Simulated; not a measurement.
# CuSe2: a trial structure relaxed

Where does CuSe2 go from the start given, structure listed in a database for this formula (Pa-3, No. 205)?

Computed with an electronic-structure code (DFT PBE, scalar-relativistic, plane waves, PAW, unless a step's input says otherwise).

## Step 1: Starting point

Symmetry: Pa-3, No. 205, cubic system. Conventional cell: a = 6.134 Å, b = 6.134 Å, c = 6.134 Å, α = 90.00°, β = 90.00°, γ = 90.00°. Cu (site symmetry -3) is surrounded by 6 Se at 2.58 Å. Around Se (site symmetry 3) lie 1 Se at 2.33 Å and 3 Cu at 2.58 Å.

Coordinates:

```cif
data_structure
_symmetry_space_group_name_H-M 'Pa-3'
_symmetry_Int_Tables_number 205
_cell_length_a 6.1343
_cell_length_b 6.1343
_cell_length_c 6.1343
_cell_angle_alpha 90.000
_cell_angle_beta 90.000
_cell_angle_gamma 90.000
_cell_volume 230.83
loop_
_atom_site_label
_atom_site_type_symbol
_atom_site_symmetry_multiplicity
_atom_site_Wyckoff_symbol
_atom_site_fract_x
_atom_site_fract_y
_atom_site_fract_z
_atom_site_occupancy
Cu1 Cu 4 a 0.00000 0.00000 0.00000 1
Se1 Se 8 c 0.39031 0.39031 0.39031 1
```

## Step 2: A first look at the start

input.yaml reads:

```yaml
crystal:
  lattice:
    - [6.1343199168, 0.0, 0.0]
    - [0.0, 6.1343199168, 0.0]
    - [0.0, 0.0, 6.1343199168]
  atoms:
    - { symbol: Cu, position: [0.0, 0.0, 0.0], spin: 1.0 }
    - { symbol: Cu, position: [0.5, 0.0, 0.5], spin: 1.0 }
    - { symbol: Cu, position: [0.5, 0.5, 0.0], spin: 1.0 }
    - { symbol: Cu, position: [0.0, 0.5, 0.5], spin: 1.0 }
    - { symbol: Se, position: [0.39030787, 0.39030787, 0.39030787] }
    - { symbol: Se, position: [0.10969213, 0.60969213, 0.89030787] }
    - { symbol: Se, position: [0.89030787, 0.10969213, 0.60969213] }
    - { symbol: Se, position: [0.60969213, 0.89030787, 0.10969213] }
    - { symbol: Se, position: [0.60969213, 0.60969213, 0.60969213] }
    - { symbol: Se, position: [0.89030787, 0.39030787, 0.10969213] }
    - { symbol: Se, position: [0.10969213, 0.89030787, 0.39030787] }
    - { symbol: Se, position: [0.39030787, 0.10969213, 0.89030787] }
basis:
  ecutwfc: 420
kpoints:
  mp_grid: { grid: [4, 4, 4] }
hamiltonian:
  xc: pbe
scf:
  occupations: { method: gaussian, width: 0.1 }
  lower_state_search: "off"
output:
  forces: true
  stress: true
  eigenvalues: true
  populations: true
magnetization:
  spin_polarized: true
```

Command:

```console
$ dft run input.yaml --threads 1 --pin off --max-ram 2560MiB --backend cpu --events-out ev --progress --plain --runs-dir out
```

The log of the run (excerpt; [...] marks lines left out):

```text
Warning: RAYON_NUM_THREADS=1 ignored (pool sized by the plan → 1); use --threads N
[...]
Pseudopotentials: kind: paw
Pseudopotential: Cu, paw, valence charge 19, recommended cutoff 420 eV (normal), Cu.paw
Pseudopotential: Se, paw, valence charge 16, recommended cutoff 420 eV (normal), Se.paw
Functional definition: PBE
[...]
Crystal: 12 atoms, lattice volume = 230.834 Å³
Basis set: ecut = 420 eV, 4553 PW (Γ), exchange–correlation on 90×90×90 points (8 copies of the dense FFT grid, shifted against one another)
Bands: 125, of which v1, the nominal top of the filled ones, is band 102 counted from 1 (101 counted from 0)
Symmetry: 24 space group operations
Space group: Pa-3 (ITA 205), of the structure as read, at distance tolerance 6.1e-5 Å
Magnetic group: BNS 205.33 (UNI 1535), of the structure as read, at distance tolerance 6.1e-5 Å
k-points: 11 of 64
[...]
Starting moments: Σ|m| = 4 μB on 4 of 12 sites
[...]
SCF iter   1: F=—  HF=-70254.207190 eV  |F-HF|=—  |Δ(HF+E_count)|=         —  Δρ=6.71e-2 (↑6.71e-2 ↓3.81e-2)  dr2=3.22e0  dr2_m=5.16e0  M=1.082 μB ∫|m|=1.178 μB  β_m=0.30  ethr=1.57e-3  ⟨swp⟩=2.0  Hψ=12089  notcnv=0
[...]
spin=Collinear: Kerker preconditioning applied to the charge; magnetization (m = ρ↑ − ρ↓) channel mixes plain (no charge-response kernel on spin).
[...]
spin-set hold released at iteration 8 (site moments contracting): the magnetisation degrees of freedom join the quasi-Newton model from the next iteration; the mixer history was flushed
[...]
WARN: the starting moments were not kept: the SCF closed with an absolute magnetisation of 1.5e-5 μB, where they sum to 4 μB in size (4 sites). That is at most 0.1 of that sum. Measured as dr2_m measures the in/out step, that magnetisation stands 5.9e-12 eV from none, at or under the [...]
SCF converged after 17 iterations
Magnetization: 0.0000 μB (102.0000 up, 102.0000 down)
Absolute magnetization: 0.0000 μB (∫|ρ↑−ρ↓|, with the PAW one-centre terms)
Spin contamination: 0.0000 ħ² per cell (⟨S²⟩ above its minimum at these occupations)
[...]
Free energy (F): -70254.218001 eV
[...]
E sigma→0 (E₀):  -70254.194783 eV
Entropy (-TS):   -0.046437 eV (-3.870 meV/atom)
Fermi energy:    11.001575 eV
[...]
--- Forces (eV/Å), atoms counted from 1 ---
  atom   1  Cu     0.00000000    -0.00000000     0.00000000
  atom   2  Cu     0.00000000    -0.00000000    -0.00000000
  atom   3  Cu     0.00000000    -0.00000000    -0.00000000
  atom   4  Cu     0.00000000    -0.00000000     0.00000000
  atom   5  Se    -0.23588066    -0.23588066    -0.23588066
  atom   6  Se     0.23588066     0.23588066    -0.23588066
  atom   7  Se    -0.23588066     0.23588066     0.23588066
  atom   8  Se     0.23588066    -0.23588066     0.23588066
[...]
--- Stress (GPa, compression-positive) ---
        1.911597       0.000000       0.000000
        0.000000       1.911597       0.000000
        0.000000       0.000000       1.911597
  P = ⅓ Tr σ = 1.9116 GPa (19.116 kbar)
--- Band table (eV; the first three rows and the last of 22) ---
[...]
--- Löwdin populations: 12 sites ---
  site symbol       q [e]    m [muB]
     0     Cu     18.3355    -0.0000
     1     Cu     18.3355    -0.0000
     2     Cu     18.3355    -0.0000
     3     Cu     18.3355    -0.0000
     4     Se     16.2240     0.0000
     5     Se     16.2240     0.0000
     6     Se     16.2240     0.0000
     7     Se     16.2240     0.0000
     8     Se     16.2240     0.0000
     9     Se     16.2240     0.0000
    10     Se     16.2240     0.0000
    11     Se     16.2240     0.0000
  spilling = 0.004246 (of n_electrons = 204.000000)
```

Wall time 1.7 min (1 thread of Arm Neoverse V1, shared host); peak memory 0.86 GiB.

By site:

| atom | Löwdin electrons |
| --- | --- |
| Cu1 | 18.34 |
| Cu2 | 18.34 |
| Cu3 | 18.34 |
| Cu4 | 18.34 |
| Se5 | 16.22 |
| Se6 | 16.22 |
| Se7 | 16.22 |
| Se8 | 16.22 |
| Se9 | 16.22 |
| Se10 | 16.22 |
| Se11 | 16.22 |
| Se12 | 16.22 |

The Löwdin counts miss 0.87 of the 204 electrons, which the atomic orbitals do not span, so they are no charges.

From the probe: pressure 1.9 GPa, largest force 0.41 eV/Å, gap on this mesh none (metal). By this gap the next run takes a mesh of 6×6×6.

[end of part 1 of 2]
